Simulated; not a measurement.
# MnAu2 (I4/mmm): which electronic and magnetic state is lowest, part 2 of 4

Task: compare starts of the moments and shells of MnAu2 (I4/mmm) at a fixed cell.

DFT PBEsol, scalar-relativistic, plane waves, PAW. The steps go on from the part before.

**4. Antiferromagnetic, doubled cell, propagation vector (0, 1/2, 0)**

The COD entry's cell or inner coordinates are ideal or old and differ from later refinements, so a difference from it is no clean test against experiment.

input.yaml reads:

```yaml
crystal:
  lattice:
    - [-1.6762198479, 1.6762198479, 4.3231106141]
    - [3.3524396958, -3.3524396958, 8.6462212282]
    - [1.6762198479, 1.6762198479, -4.3231106141]
  atoms:
    - { symbol: Mn, position: [0.0, 0.0, 0.0], spin: 3.5 }
    - { symbol: Au, position: [0.339324743, 0.1696623715, 1.0] }
    - { symbol: Au, position: [0.660675257, 0.3303376285, 1.0] }
    - { symbol: Mn, position: [0.0, 0.5, 0.0], spin: -3.5 }
    - { symbol: Au, position: [0.339324743, 0.6696623715, 1.0] }
    - { symbol: Au, position: [0.660675257, 0.8303376285, 1.0] }
basis:
  ecutwfc: 420
  ecutrho_ratio: 4
kpoints:
  mp_grid: { grid: [14, 7, 14] }
hamiltonian:
  xc: pbesol
scf:
  occupations: { method: gaussian, width: 0.05 }
output:
  forces: true
  stress: true
  eigenvalues: true
  populations: true
magnetization:
  spin_polarized: true
```

Started as:

```console
> dft run input.yaml --threads 4 --pin off --max-ram 9216MiB --backend cpu --events-out ev --progress --plain --runs-dir out
```

Standard output:

```text
Warning: RAYON_NUM_THREADS=4 ignored (pool sized by the plan → 4); use --threads N
Engine: dft, x86_64-unknown-linux-gnu
Pseudopotentials: kind: paw
Pseudopotential: Mn, paw, valence charge 15, recommended cutoff 420 eV (normal), Mn.paw
Pseudopotential: Au, paw, valence charge 19, recommended cutoff 420 eV (normal), Au.paw
Functional definition: PBEsol
  exchange = pbesol_x
  correlation = pbesol_c
Crystal: 6 atoms, lattice volume = 97.174 Å³
Basis set: ecut = 420 eV, 1899 PW (Γ), exchange–correlation on 72×144×72 points (8 copies of the dense FFT grid, shifted against one another)
Bands: 68, of which v1, the nominal top of the filled ones, is band 53 counted from 1 (52 counted from 0)
Symmetry: 4 space group operations
Space group: C2/m (ITA 12), of the structure as read, at distance tolerance 4.6e-5 Å
Magnetic group: BNS 12.63 (UNI 70), of the structure as read, at distance tolerance 4.6e-5 Å
k-points: 372 of 1372
Non-local potential: Mn, projectors of the file, l = 0: 3, l = 1: 2, l = 2: 3, l = 3: 1
Non-local potential: Au, projectors of the file, l = 0: 3, l = 1: 2, l = 2: 2, l = 3: 1
PAW form: soft (Blöchl's): semilocal exchange-correlation on the pseudo side does not see the compensation charge
PAW frozen core: Mn, regenerated for the run's functional, and the local potential with it (the file was generated under x = pbe(κ = 0.804, μ = 0.2195149727645171), c = pbe(β = 0.06672455060314922))
PAW frozen core: Au, regenerated for the run's functional, and the local potential with it (the file was generated under x = pbe(κ = 0.804, μ = 0.2195149727645171), c = pbe(β = 0.06672455060314922))
PAW one-centre angular grid: Mn, 590 points (default); XC on 64 Gauss nodes
PAW one-centre angular grid: Au, 590 points (default); XC on 64 Gauss nodes
Initial density: superposition of atomic densities (chi_scale 0.1, normalization cell, long waves kept (reshape's long-wave potential 0.00 eV rms))
Starting moments: Σ|m| = 7 μB on 2 of 6 sites
Starting magnetic order: antiferromagnet; a translation exchanges its spin sublattices: spin-degenerate at every k-point
Initial wavefunctions: pseudopotential atomic-orbital guess
Functional: x = pbesol(κ = 0.804, μ = 0.12345679012345678), c = pbesol(β = 0.046)
SCF iter   1: F=—  HF=-59773.444232 eV  |F-HF|=—  |Δ(HF+E_count)|=         —  Δρ=1.10e-1 (↑1.10e-1 ↓1.10e-1)  dr2=7.46e1  dr2_m=1.82e-1  M=0.000 μB ∫|m|=6.993 μB  β_m=0.30  ethr=3.10e-3  ⟨swp⟩=4.7  Hψ=79436  notcnv=0  defer=464
Mixer restart at iter 1: flushing history
preconditioner: auto → Kerker (q_TF=auto, 2.768 Å⁻¹)  [metal: Δε(μ)=0.004 eV  Ē_g=8.105 eV  σ=0.050 eV  W_gap=0.05  n_scr=30 (ndim 8)  ℏωp=28.7 eV  f_vac=0.000  D(μ)=4.71/eV (n_scr^D=46)]
spin=Collinear: Kerker preconditioning applied to the charge; magnetization (m = ρ↑ − ρ↓) channel mixes plain (no charge-response kernel on spin).
SCF iter   2: F=—  HF=-59769.238504 eV  |F-HF|=—  |Δ(HF+E_count)|=    4.21e0  Δρ=5.22e-2 (↑5.22e-2 ↓5.22e-2)  dr2=1.93e1  dr2_m=2.08e-1  M=0.000 μB ∫|m|=7.540 μB  β_m=0.41  ethr=3.10e-3  ⟨swp⟩=3.0  Hψ=47874  notcnv=0  defer=3050
SCF iter   3: F=—  HF=-59766.302985 eV  |F-HF|=—  |Δ(HF+E_count)|=    2.94e0  Δρ=1.98e-2 (↑1.98e-2 ↓1.98e-2)  dr2=2.25e0  dr2_m=1.44e-1  M=0.000 μB ∫|m|=7.943 μB  β_m=0.53  ethr=3.10e-3  ⟨swp⟩=2.4  Hψ=42866  notcnv=0  defer=3065
SCF iter   4: F=—  HF=-59765.777939 eV  |F-HF|=—  |Δ(HF+E_count)|=   5.25e-1  Δρ=1.13e-2 (↑1.13e-2 ↓1.13e-2)  dr2=2.64e-1  dr2_m=2.54e-2  M=0.000 μB ∫|m|=8.189 μB  β_m=0.65  ethr=2.13e-3  ⟨swp⟩=2.4  Hψ=32688  notcnv=0  defer=2976
SCF iter   5: F=—  HF=-59765.906713 eV  |F-HF|=—  |Δ(HF+E_count)|=   1.29e-1  Δρ=6.59e-3 (↑6.59e-3 ↓6.59e-3)  dr2=1.25e-1  dr2_m=9.78e-3  M=0.000 μB ∫|m|=8.325 μB  β_m=0.83  ethr=2.49e-4  ⟨swp⟩=2.7  Hψ=44843  notcnv=0  defer=2929
SCF iter   6: F=—  HF=-59765.933031 eV  |F-HF|=—  |Δ(HF+E_count)|=   2.63e-2  Δρ=1.75e-3 (↑1.75e-3 ↓1.75e-3)  dr2=3.70e-3  dr2_m=1.95e-3  M=0.000 μB ∫|m|=8.377 μB  β_m=0.91  ethr=1.18e-4  ⟨swp⟩=2.1  Hψ=40749  notcnv=0  defer=2929
SCF iter   7: F=—  HF=-59765.933571 eV  |F-HF|=—  |Δ(HF+E_count)|=   5.39e-4  Δρ=3.42e-4 (↑3.42e-4 ↓3.42e-4)  dr2=3.27e-4  dr2_m=4.23e-5  M=0.000 μB ∫|m|=8.370 μB  β_m=0.96  ethr=3.49e-6  ⟨swp⟩=2.3  Hψ=42346  notcnv=0  defer=2933
SCF iter   8: F=—  HF=-59765.933501 eV  |F-HF|=—  |Δ(HF+E_count)|=   6.99e-5  Δρ=5.44e-5 (↑5.44e-5 ↓5.44e-5)  dr2=1.65e-5  dr2_m=4.77e-8  M=0.000 μB ∫|m|=8.368 μB  β_m=0.98  ethr=3.09e-7  ⟨swp⟩=2.0  Hψ=35401  notcnv=0  defer=2933
SCF iter   9: F=—  HF=-59765.933498 eV  |F-HF|=—  |Δ(HF+E_count)|=   2.69e-6  Δρ=4.28e-5 (↑4.28e-5 ↓4.28e-5)  dr2=2.63e-6  dr2_m=1.32e-6  M=0.000 μB ∫|m|=8.369 μB  β_m=0.99  ethr=1.56e-8  ⟨swp⟩=1.7  Hψ=38802  notcnv=0  defer=2933
SCF iter  10: F=—  HF=-59765.933498 eV  |F-HF|=—  |Δ(HF+E_count)|=   3.75e-7  Δρ=1.09e-5 (↑1.09e-5 ↓1.09e-5)  dr2=5.90e-7  dr2_m=4.07e-9  M=0.000 μB ∫|m|=8.369 μB  β_m=0.99  ethr=2.48e-9  ⟨swp⟩=2.0  Hψ=28441  notcnv=0  defer=2933
SCF iter  11: F=—  HF=-59765.933498 eV  |F-HF|=—  |Δ(HF+E_count)|=   3.27e-8  Δρ=1.78e-6 (↑1.78e-6 ↓1.78e-6)  dr2=4.96e-9  dr2_m=1.01e-9  M=0.000 μB ∫|m|=8.369 μB  β_m=1.00  ethr=5.56e-10  ⟨swp⟩=2.2  Hψ=35217  notcnv=0  defer=2933
SCF iter  12: F=-59765.933498 eV  HF=-59765.933498 eV  |F-HF|=2.43e-9  |Δ(HF+E_count)|=   1.60e-9  Δρ=7.16e-7 (↑7.16e-7 ↓7.16e-7)  dr2=2.66e-9  dr2_m=2.75e-11  M=0.000 μB ∫|m|=8.369 μB  ethr=4.68e-12  ⟨swp⟩=8.4  Hψ=119221  notcnv=0
SCF 1 converged in 12 iterations: F = -59765.933498 eV  dr2 = 2.66e-9
WARN: an SCF from ferromagnetic starting moments (-3.88, 0.00, 0.00, -3.88, 0.00, 0.00 Bohr magnetons, atom by atom) was not made, by what the run has read of turns of its moments that order reads lower: the deck asks for what bars it, or types moments that do (magnetization.spin_polarized, in the input reference, names some of the keys), or the run goes by scf.lower_state_search: light, the default, which as a rule tries one only behind a close that has lost an order of both signs, or on which an open d or half-filled 4f shell of a PAW file has lost a moment that was set nearer to Hund's than to what is left; or, under a Hubbard U, one that names an f shell that the input leaves bare beside given moments, or a larger moment for a shell of low spin that is given one. standard, with a start from the atoms, tries one behind each close (in a relaxation, ahead of its steps or at their end). To set out from that order, type those moments (crystal.atoms[].spin; where shells were raised to Hund's moment, beside crystal.symmetry.detect: false) under scf.lower_state_search: light. The bands of the close that named these starting moments, or of the one ahead of a search that led to it (under cold or Methfessel-Paxton smearing those of the Gaussian ahead of it) read a cost of -518.78 meV for the turn to them, carried on from a small turn (-518.78 by the pairs of d shells alone)
SCF converged after 12 iterations
Magnetization: 0.0000 μB (53.0000 up, 53.0000 down)
Absolute magnetization: 8.3827 μB (∫|ρ↑−ρ↓|, with the PAW one-centre terms)
Spin contamination: 4.3157 ħ² per cell (⟨S²⟩ above its minimum at these occupations)
Per-site moments (μB) at R_I (Å): [(3.844297568847052, 1.133391815765834), (0.02266518565404914, 1.1333918157658345), (-0.022665185654049146, 1.133391815765834), (-3.844297568847052, 1.133391815765834), (-0.022665185654049593, 1.1333918157658343), (0.02266518565404947, 1.133391815765834)]
Free energy (F): -59765.933498 eV
Harris-Foulkes:  -59765.933498 eV  (|F-HF|=2.43e-9)
Internal energy: -59765.928708 eV  (E = F + TS)
E sigma→0 (E₀):  -59765.931103 eV
Entropy (-TS):   -0.004790 eV (-0.798 meV/atom)
Fermi energy:    19.117681 eV
--- Per-component energies (eV) ---
  E_band       = -1337.900563
  E_kinetic    = 3020.479534
  E_local      = -10637.684793  (includes V_loc(G=0)·N_el)
  E_nonlocal   = 804.132271
  E_hartree    = 4460.521197
  E_xc         = -1131.133635
  E_vxc        = -1387.344282  (∫ρ·V_xc dr)
  E_paw        = -40809.092547  (= ΣΔE_a)
  E_vpaw       = -2058.531122  (= ΣTr[D̂ρ^β])
  E_aug_tail   = 0.005510  (compensation charges beyond the density's cutoff)
  E_ewald      = -15474.733463
  E_core_change = 1.577217  (= ΣΔE_core)
  E_smearing   = -0.004790  (= −TS)
  E_closure    = 0.000000  (closes the sum)
  Σ components = -59765.933498   (vs F -59765.933498, Δ=0.00e0)
--- Forces (eV/Å), atoms counted from 1 ---
  atom   1  Mn     0.00000000     0.00000000     0.00000000
  atom   2  Au    -0.00902342     0.00000000    -0.00332377
  atom   3  Au     0.00902342     0.00000000     0.00332377
  atom   4  Mn     0.00000000     0.00000000     0.00000000
  atom   5  Au    -0.00902342     0.00000000    -0.00332377
  atom   6  Au     0.00902342     0.00000000     0.00332377
  max |Σ_I F_I| component: 0.00e0 eV/Å
--- Stress (GPa, compression-positive) ---
       -1.087486       0.000000      -0.414445
        0.000000      -0.719207       0.000000
       -0.414445       0.000000      -0.431330
  P = ⅓ Tr σ = -0.7460 GPa (-7.460 kbar)
--- Band table (eV; the first three rows and the last of 744) ---
  k-point 0 ↑: bands = ["-86.8742", "-86.8687", "-86.8566", "-86.8514", "-62.0292", "-57.9134", "-38.3534", "-38.3403", "-38.2936", "-38.2695", "-38.2647", "-38.2309", "-38.2258", "-38.2185", "-38.1967", "-38.1898", "-38.1828", "-38.1780", "-30.9245", "-30.8839", "-30.8777", "-26.8650", "-26.8518", "-26.8383", "9.3751", "12.1265", "12.1537", "12.9650", "13.1146", "13.1666", "13.3709", "13.4825", "13.6979", "13.9327", "13.9726", "14.1011", "14.5749", "14.5790", "14.7897", "14.8208", "14.8235", "15.0138", "15.3637", "16.0784", "16.0957", "16.2737", "16.4795", "16.7716", "16.8648", "16.9413", "17.1612", "17.4992", "18.6691", "19.2682", "19.7406", "20.3427", "20.4080", "20.4575", "21.6353", "22.2371", "24.0354", "28.5087", "28.5158", "28.7735", "28.7861", "29.7261", "30.0113", "30.3869"]
  k-point 1 ↑: bands = ["-86.8740", "-86.8687", "-86.8566", "-86.8515", "-62.0292", "-57.9134", "-38.3532", "-38.3389", "-38.2929", "-38.2702", "-38.2651", "-38.2421", "-38.2237", "-38.2117", "-38.1960", "-38.1916", "-38.1835", "-38.1781", "-30.9244", "-30.8839", "-30.8784", "-26.8649", "-26.8518", "-26.8391", "9.5402", "12.0259", "12.2467", "13.0130", "13.1468", "13.1773", "13.3399", "13.4452", "13.7599", "13.8196", "13.9944", "14.0267", "14.5475", "14.5726", "14.7109", "14.7369", "14.9538", "14.9652", "15.4707", "15.8716", "15.9115", "16.2214", "16.4810", "16.7704", "16.8465", "17.0226", "17.2279", "17.7819", "18.8165", "19.4221", "19.8011", "20.3445", "20.4416", "20.5917", "21.8839", "22.3718", "24.2468", "26.9809", "27.5970", "28.0948", "28.1658", "28.5335", "29.8609", "30.6406"]
  k-point 2 ↑: bands = ["-86.8736", "-86.8689", "-86.8564", "-86.8518", "-62.0291", "-57.9132", "-38.3523", "-38.3356", "-38.2906", "-38.2734", "-38.2651", "-38.2553", "-38.2239", "-38.2077", "-38.1981", "-38.1915", "-38.1830", "-38.1788", "-30.9243", "-30.8838", "-30.8802", "-26.8647", "-26.8516", "-26.8415", "10.0136", "11.8115", "12.4832", "13.1296", "13.1534", "13.3397", "13.3756", "13.4290", "13.4550", "13.7475", "13.9168", "14.0924", "14.3479", "14.5520", "14.5740", "14.6055", "14.8138", "15.2362", "15.3978", "15.7402", "15.8022", "16.1928", "16.4607", "16.8225", "16.8647", "16.9811", "17.0920", "18.4826", "19.2624", "19.5692", "19.9570", "20.2697", "20.6998", "21.0042", "22.5348", "22.7781", "24.8302", "25.2401", "25.9989", "26.4875", "27.0473", "27.1237", "29.0062", "29.8187"]
  k-point 371 ↓: bands = ["-86.8729", "-86.8676", "-86.8579", "-86.8525", "-62.0293", "-57.9134", "-38.3330", "-38.3229", "-38.2771", "-38.2721", "-38.2683", "-38.2564", "-38.2348", "-38.2223", "-38.2014", "-38.1898", "-38.1847", "-38.1813", "-30.9243", "-30.8845", "-30.8776", "-26.8647", "-26.8525", "-26.8382", "11.2896", "11.5209", "12.2103", "12.3425", "12.6941", "12.8961", "12.9615", "13.2543", "13.3896", "13.5905", "13.6695", "13.8731", "14.5440", "14.7790", "14.9396", "15.2664", "15.5557", "15.6504", "15.7957", "15.8392", "15.9580", "16.1345", "16.3105", "16.6073", "16.7335", "16.9659", "17.1040", "17.4708", "17.5877", "19.2980", "20.0903", "20.1732", "20.3633", "20.5944", "20.6093", "21.5985", "26.0015", "27.1716", "27.3691", "28.9940", "29.3416", "29.5691", "31.0223", "31.5800"]
--- Löwdin populations: 6 sites ---
  site symbol       q [e]    m [muB]
     0     Mn     14.5286     4.0277
     1     Au     18.9073     0.0411
     2     Au     18.9073    -0.0411
     3     Mn     14.5286    -4.0277
     4     Au     18.9073    -0.0411
     5     Au     18.9073     0.0411
  spilling = 0.012391 (of n_electrons = 106.000000)
```

Caution: the run may have ended on a state that is not the lowest.

Run time: 64 s. Hardware: 4 threads of Intel Xeon Platinum 8488C (Sapphire Rapids), shared host; peak memory 2.8 GiB.

Read off: volume 16.196 Å³/atom, pressure -0.75 GPa, no gap, spin moments in the atoms' spheres Mn 3.84, -3.84 μB.

Spin moments on the atoms, as numbers (without spin–orbit coupling a common turn of all moments is arbitrary):

| atom | x (μB) | y (μB) | z (μB) |
| --- | --- | --- | --- |
| Mn1 | 0.00 | 0.00 | 3.84 |
| Mn4 | 0.00 | 0.00 | -3.84 |

(Part 2 of 4 ends here.)
